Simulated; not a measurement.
# CH₅GeNSi: one molecule under many settings, part 2 of 2

Gaussian basis; the settings change from run to run.

## Step 7: B97M-V/def2-SVP

Set apart from the defaults: high accuracy.

The input, in.yaml:

```yaml
crystal:
  periodic: [false, false, false]
  atoms:
    - {symbol: Ge, position_ang: [0.242658, 1.272199, -1.162884]}
    - {symbol: C, position_ang: [-0.228281, -0.193285, 0.043788]}
    - {symbol: N, position_ang: [-1.275834, -0.913768, 0.136142]}
    - {symbol: Si, position_ang: [-0.061917, -1.393817, 1.371465]}
    - {symbol: H, position_ang: [1.521248, 0.864784, -1.907252]}
    - {symbol: H, position_ang: [0.523008, 2.509364, -0.299322]}
    - {symbol: H, position_ang: [-0.909318, 1.531209, -2.142854]}
    - {symbol: H, position_ang: [-0.353944, -1.042566, 2.774107]}
    - {symbol: H, position_ang: [0.630881, -2.680421, 1.169611]}
basis:
  gaussian: {orbitals: def2-SVP}
hamiltonian: {xc: {name: B97M-V}}
accuracy: high
output: {forces: true}
```

Command:

```bash
$ dft run in.yaml --threads 4 --pin off --events-out ev --progress --plain --max-ram 10444MiB
```

Standard output, cut to the lines that bear on the results:

```text
Functional definition: B97M-V
  name "B97M-V"
  cite "Mardirossian & Head-Gordon, J. Chem. Phys. 142, 074111 (2015) doi:10.1063/1.4907719"
  cite "Becke, J. Chem. Phys. 107, 8554 (1997) doi:10.1063/1.475007"
  cite "Vydrov & Van Voorhis, J. Chem. Phys. 133, 244103 (2010) doi:10.1063/1.3521275"
  # Of w^i u^j: cxij and so on, Table III.
[...]
  gx(w, u) = cx00 + cx01*u + cx02*u^2 + (cx10 + cx11*u)*w
  gss(w, u) = css00 + css02*u^2 + css10*w + (css32*w^3 + css42*w^4)*u^2
  gos(w, u) = cos00 + cos01*u + cos03*u^3 + cos10*w + cos32*w^3*u^2
[...]
      + integral(e_c_pw_mod_opposite_spin*gos(b97_w_opposite, b97_u_opposite)) + vv10(b, c)
2251 factors; integrals over basis functions are off by at most 4.4e-9 eV
[...]
mean field -66977.87692717 eV, -2461.3915778379 hartree, gradient 3.2e-8 eV, S^2 0.000000; 0 other end points of the search recorded, 0 dependent functions left out
[...]
Total energy: -66977.87693315 eV, -2461.3915780578 hartree
Atom 0 at     0.242658     1.272199    -1.162884 Å, force    -0.005087    -0.006538     0.003359 eV/Å
Atom 1 at    -0.228281    -0.193285     0.043788 Å, force     0.105265     0.177587    -0.116637 eV/Å
Atom 2 at    -1.275834    -0.913768     0.136142 Å, force    -0.400773     0.014360    -0.260789 eV/Å
Atom 3 at    -0.061917    -1.393817     1.371465 Å, force     0.329416    -0.141662     0.346831 eV/Å
Atom 4 at     1.521248     0.864784    -1.907252 Å, force     0.000320     0.008939    -0.006406 eV/Å
Atom 5 at     0.523008     2.509364    -0.299322 Å, force     0.001756     0.006760    -0.008372 eV/Å
Atom 6 at    -0.909318     1.531209    -2.142854 Å, force     0.001428     0.009652    -0.008797 eV/Å
Atom 7 at    -0.353944    -1.042566     2.774107 Å, force    -0.040457     0.005673     0.064774 eV/Å
Atom 8 at     0.630881    -2.680421     1.169611 Å, force     0.008132    -0.074773    -0.013963 eV/Å
Dipole moment:     0.290243     0.127072     0.048493 e Å
```

It took 23 s on 4 threads, shared host; peak memory 0.58 GiB.

Largest force 0.499 eV/Å, dipole 1.54 D.

## Step 8: r2SCAN50/STO-3G

Set apart from the defaults: charge -1, multiplicity 2, a grid of angular degree 11, high accuracy.

Edit in.yaml of step 7 so:

```diff
@@ -13,4 +13,6 @@
 basis:
-  gaussian: {orbitals: def2-SVP}
-hamiltonian: {xc: {name: B97M-V}}
+  gaussian: {orbitals: STO-3G, final_grid: {core_spheres: 5, valence_spheres: 4, degree: 11}}
+total_charge: -1
+magnetization: {spin_polarized: true, initial_magnetization: 1}
+hamiltonian: {xc: {name: r2SCAN50}}
 accuracy: high
```

Same command.

Standard output, cut to the lines that bear on the results:

```text
Functional definition: r2SCAN50
  name "r2SCAN50"
  cite "Bursch, Neugebauer, Ehlert & Grimme, J. Chem. Phys. 156, 134105 (2022) doi:10.1063/5.0086040"
  cite "Furness, Kaplan, Ning, Perdew & Sun, J. Phys. Chem. Lett. 11, 8208 (2020) doi:10.1021/acs.jpclett.0c02405"
  cite "Furness, Kaplan, Ning, Perdew & Sun, J. Phys. Chem. Lett. 11, 9248 (2020) doi:10.1021/acs.jpclett.0c03077"
  parent r2scan
[...]
762 factors; integrals over basis functions are off by at most 5.6e-9 eV
[...]
mean field -66223.62361514 eV, -2433.6732798722 hartree, gradient 9.8e-8 eV, S^2 0.760244; 0 other end points of the search recorded, 0 dependent functions left out
[...]
reference -66223.62361551 eV, -2433.6732798856 hartree; 33, 32 occupied and 9, 10 virtual orbitals, 762 factors
Total energy: -66223.62361551 eV, -2433.6732798856 hartree
Atom 0 at     0.242658     1.272199    -1.162884 Å, force    -0.457882    -2.136809     1.893729 eV/Å
Atom 1 at    -0.228281    -0.193285     0.043788 Å, force     8.285970     6.475576    -1.525384 eV/Å
Atom 2 at    -1.275834    -0.913768     0.136142 Å, force    -8.619839    -5.580354     0.406520 eV/Å
Atom 3 at    -0.061917    -1.393817     1.371465 Å, force     0.726609     1.157036    -0.736557 eV/Å
Atom 4 at     1.521248     0.864784    -1.907252 Å, force    -1.460616     1.147446     0.606359 eV/Å
Atom 5 at     0.523008     2.509364    -0.299322 Å, force    -0.090175    -1.109517    -1.603510 eV/Å
Atom 6 at    -0.909318     1.531209    -2.142854 Å, force     1.823711    -0.139938     1.276862 eV/Å
Atom 7 at    -0.353944    -1.042566     2.774107 Å, force     0.338364    -0.642247    -0.879559 eV/Å
Atom 8 at     0.630881    -2.680421     1.169611 Å, force    -0.546142     0.828808     0.561540 eV/Å
Dipole moment:     0.572859     0.780276    -0.445118 e Å
```

It took 2 s on 4 threads, shared host.

Largest force 10.626 eV/Å, ⟨S²⟩ 0.760.

## Step 9: RPBE/def2-TZVP

Options: a grid of angular degree 47, high accuracy, the search for lower states set to full.

Edit in.yaml of step 8 so:

```diff
@@ -13,7 +13,6 @@
 basis:
-  gaussian: {orbitals: STO-3G, final_grid: {core_spheres: 5, valence_spheres: 4, degree: 11}}
-total_charge: -1
-magnetization: {spin_polarized: true, initial_magnetization: 1}
-hamiltonian: {xc: {name: r2SCAN50}}
+  gaussian: {orbitals: def2-TZVP, final_grid: {core_spheres: 20, valence_spheres: 16, degree: 47}}
+hamiltonian: {xc: {name: RPBE}}
 accuracy: high
+scf: {lower_state_search: full}
 output: {forces: true}
```

Same command.

Standard output, cut to the lines that bear on the results:

```text
Functional definition: RPBE
  name "RPBE"
  cite "Hammer, Hansen & Nørskov, Phys. Rev. B 59, 7413 (1999) doi:10.1103/PhysRevB.59.7413"
  cite "Perdew, Burke & Ernzerhof, Phys. Rev. Lett. 77, 3865 (1996) doi:10.1103/PhysRevLett.77.3865"
[...]
3164 factors; integrals over basis functions are off by at most 6.4e-9 eV
[...]
mean field -67000.33201389 eV, -2462.2167870541 hartree, gradient 3.3e-8 eV, S^2 0.000000; 0 other end points of the search recorded, 0 dependent functions left out
[...]
reference -67000.33201826 eV, -2462.2167872149 hartree; 32, 32 occupied and 145, 145 virtual orbitals, 3164 factors
Total energy: -67000.33201826 eV, -2462.2167872149 hartree
Atom 0 at     0.242658     1.272199    -1.162884 Å, force     0.059775     0.155401    -0.122178 eV/Å
Atom 1 at    -0.228281    -0.193285     0.043788 Å, force     0.656867     0.559863    -0.168151 eV/Å
Atom 2 at    -1.275834    -0.913768     0.136142 Å, force    -1.255299    -0.443558    -0.318077 eV/Å
Atom 3 at    -0.061917    -1.393817     1.371465 Å, force     0.434567    -0.323042     0.596574 eV/Å
Atom 4 at     1.521248     0.864784    -1.907252 Å, force     0.201973    -0.051590    -0.119241 eV/Å
Atom 5 at     0.523008     2.509364    -0.299322 Å, force     0.050271     0.198532     0.125441 eV/Å
Atom 6 at    -0.909318     1.531209    -2.142854 Å, force    -0.181190     0.053251    -0.166717 eV/Å
Atom 7 at    -0.353944    -1.042566     2.774107 Å, force    -0.056471     0.046777     0.204886 eV/Å
Atom 8 at     0.630881    -2.680421     1.169611 Å, force     0.089506    -0.195633    -0.032537 eV/Å
Dipole moment:     0.293220     0.122810     0.054696 e Å
```

It took 13 s on 4 threads, shared host; peak memory 0.77 GiB.

Largest force 1.369 eV/Å, dipole 1.55 D.

## Step 10: HSE06/def2-TZVPD

This run has coordinates scaled by 1.05, a grid of angular degree 23, D3(BJ) dispersion, high accuracy.

The input, in.yaml:

```yaml
crystal:
  periodic: [false, false, false]
  atoms:
    - {symbol: Ge, position_ang: [0.254790, 1.335809, -1.221028]}
    - {symbol: C, position_ang: [-0.239695, -0.202949, 0.045977]}
    - {symbol: N, position_ang: [-1.339626, -0.959456, 0.142949]}
    - {symbol: Si, position_ang: [-0.065012, -1.463508, 1.440039]}
    - {symbol: H, position_ang: [1.597311, 0.908024, -2.002615]}
    - {symbol: H, position_ang: [0.549158, 2.634832, -0.314288]}
    - {symbol: H, position_ang: [-0.954784, 1.607770, -2.249997]}
    - {symbol: H, position_ang: [-0.371641, -1.094694, 2.912813]}
    - {symbol: H, position_ang: [0.662425, -2.814442, 1.228091]}
basis:
  gaussian: {orbitals: def2-TZVPD, final_grid: {core_spheres: 8, valence_spheres: 7, degree: 23}}
hamiltonian: {xc: {name: HSE06}, dispersion: d3bj}
accuracy: high
output: {forces: true}
```

Same command.

Standard output, cut to the lines that bear on the results:

```text
Functional definition: HSE06
  name "HSE06"
  cite "Heyd, Scuseria & Ernzerhof, J. Chem. Phys. 118, 8207 (2003) doi:10.1063/1.1564060"
  cite "Krukau, Vydrov, Izmaylov & Scuseria, J. Chem. Phys. 125, 224106 (2006) doi:10.1063/1.2404663"
  cite "Heyd & Scuseria, J. Chem. Phys. 120, 7274 (2004) doi:10.1063/1.1668634"
  cite "Ernzerhof & Perdew, J. Chem. Phys. 109, 3313 (1998) doi:10.1063/1.476928"
  cite "Perdew, Burke & Ernzerhof, Phys. Rev. Lett. 77, 3865 (1996) doi:10.1103/PhysRevLett.77.3865"
  parent pbe
[...]
  # The whole range is PBE's own exchange, as in plane waves. The composition of these papers is wPBEh.
[...]
3643 factors; integrals over basis functions are off by at most 4.5e-9 eV
174 factors; integrals over basis functions are off by at most 1.2e-9 eV
[...]
Total energy: -66989.31426236 eV, -2461.8118921538 hartree
Atom 0 at     0.254790     1.335809    -1.221028 Å, force    -0.025961    -0.139485     0.126990 eV/Å
Atom 1 at    -0.239695    -0.202949     0.045977 Å, force    -2.250289    -2.058180     0.719600 eV/Å
Atom 2 at    -1.339626    -0.959456     0.142949 Å, force     3.567534     1.605884     0.550815 eV/Å
Atom 3 at    -0.065012    -1.463508     1.440039 Å, force    -0.631143     0.663646    -1.065110 eV/Å
Atom 4 at     1.597311     0.908024    -2.002615 Å, force    -0.936711     0.277899     0.553689 eV/Å
Atom 5 at     0.549158     2.634832    -0.314288 Å, force    -0.211682    -0.916139    -0.613916 eV/Å
Atom 6 at    -0.954784     1.607770    -2.249997 Å, force     0.827438    -0.200995     0.719341 eV/Å
Atom 7 at    -0.371641    -1.094694     2.912813 Å, force     0.223117    -0.269591    -1.135701 eV/Å
Atom 8 at     0.662425    -2.814442     1.228091 Å, force    -0.562304     1.036959     0.144293 eV/Å
Dipole moment:     0.352516     0.117542     0.096422 e Å
```

It took 18 s on 4 threads, shared host; peak memory 1.4 GiB.

Largest force 3.951 eV/Å, dipole 1.84 D.

## Step 11: All runs side by side

| level | charge | multiplicity | geometry | functions | energy (eV) | time |
| --- | --- | --- | --- | --- | --- | --- |
| B2GP-PLYP/6-31G | 1 | 2 | shaken | 70 | -66951.061 | 2.6 s |
| B3LYP5/def2-mTZVPP | 0 | 1 | relaxed | 131 | -66998.385 | 1.7 s |
| B2PLYP/6-31G* | 1 | 2 | shaken | 94 | -66965.994 | 16 s |
| BHLYP/6-31G | 0 | 1 | relaxed | 70 | -66987.451 | 1.8 s |
| RPBE/pcseg-2 | 0 | 1 | relaxed | 207 | -67001.708 | 2.3 s |
| B97M-V/def2-SVP | 0 | 1 | relaxed | 103 | -66977.877 | 23 s |
| r2SCAN50/STO-3G | -1 | 2 | relaxed | 42 | -66223.624 | 2 s |
| RPBE/def2-TZVP | 0 | 1 | relaxed | 177 | -67000.332 | 13 s |
| HSE06/def2-TZVPD | 0 | 1 | scaled | 216 | -66989.314 | 18 s |

## Step 12: What came out

The summary covers parts 1 to 2.

| quantity | value |
| --- | --- |
| runs | 9 |
| quickest | B3LYP5/def2-mTZVPP, 1.7 s |
| slowest | B97M-V/def2-SVP, 23 s |
| spread of total energies, same state and geometry | 23.8 eV |
| dipole, same state and geometry | 1.54 to 2.14 D |

B97M-V/def2-SVP took 14 times as long as B3LYP5/def2-mTZVPP. The jobs differ in tasks and options as well as level. Total energies at one charge and spin differ by 24 eV between levels, so only differences within one level mean anything. At the PBE0-D4/def2-TZVP geometry and in the same state, runs without warnings or point charges leave forces up to 2.99 eV/Å (BHLYP/6-31G), against 4.0 eV/Å where the atoms were moved. At that geometry and state the dipole changes by 39 % between the lowest and highest value.
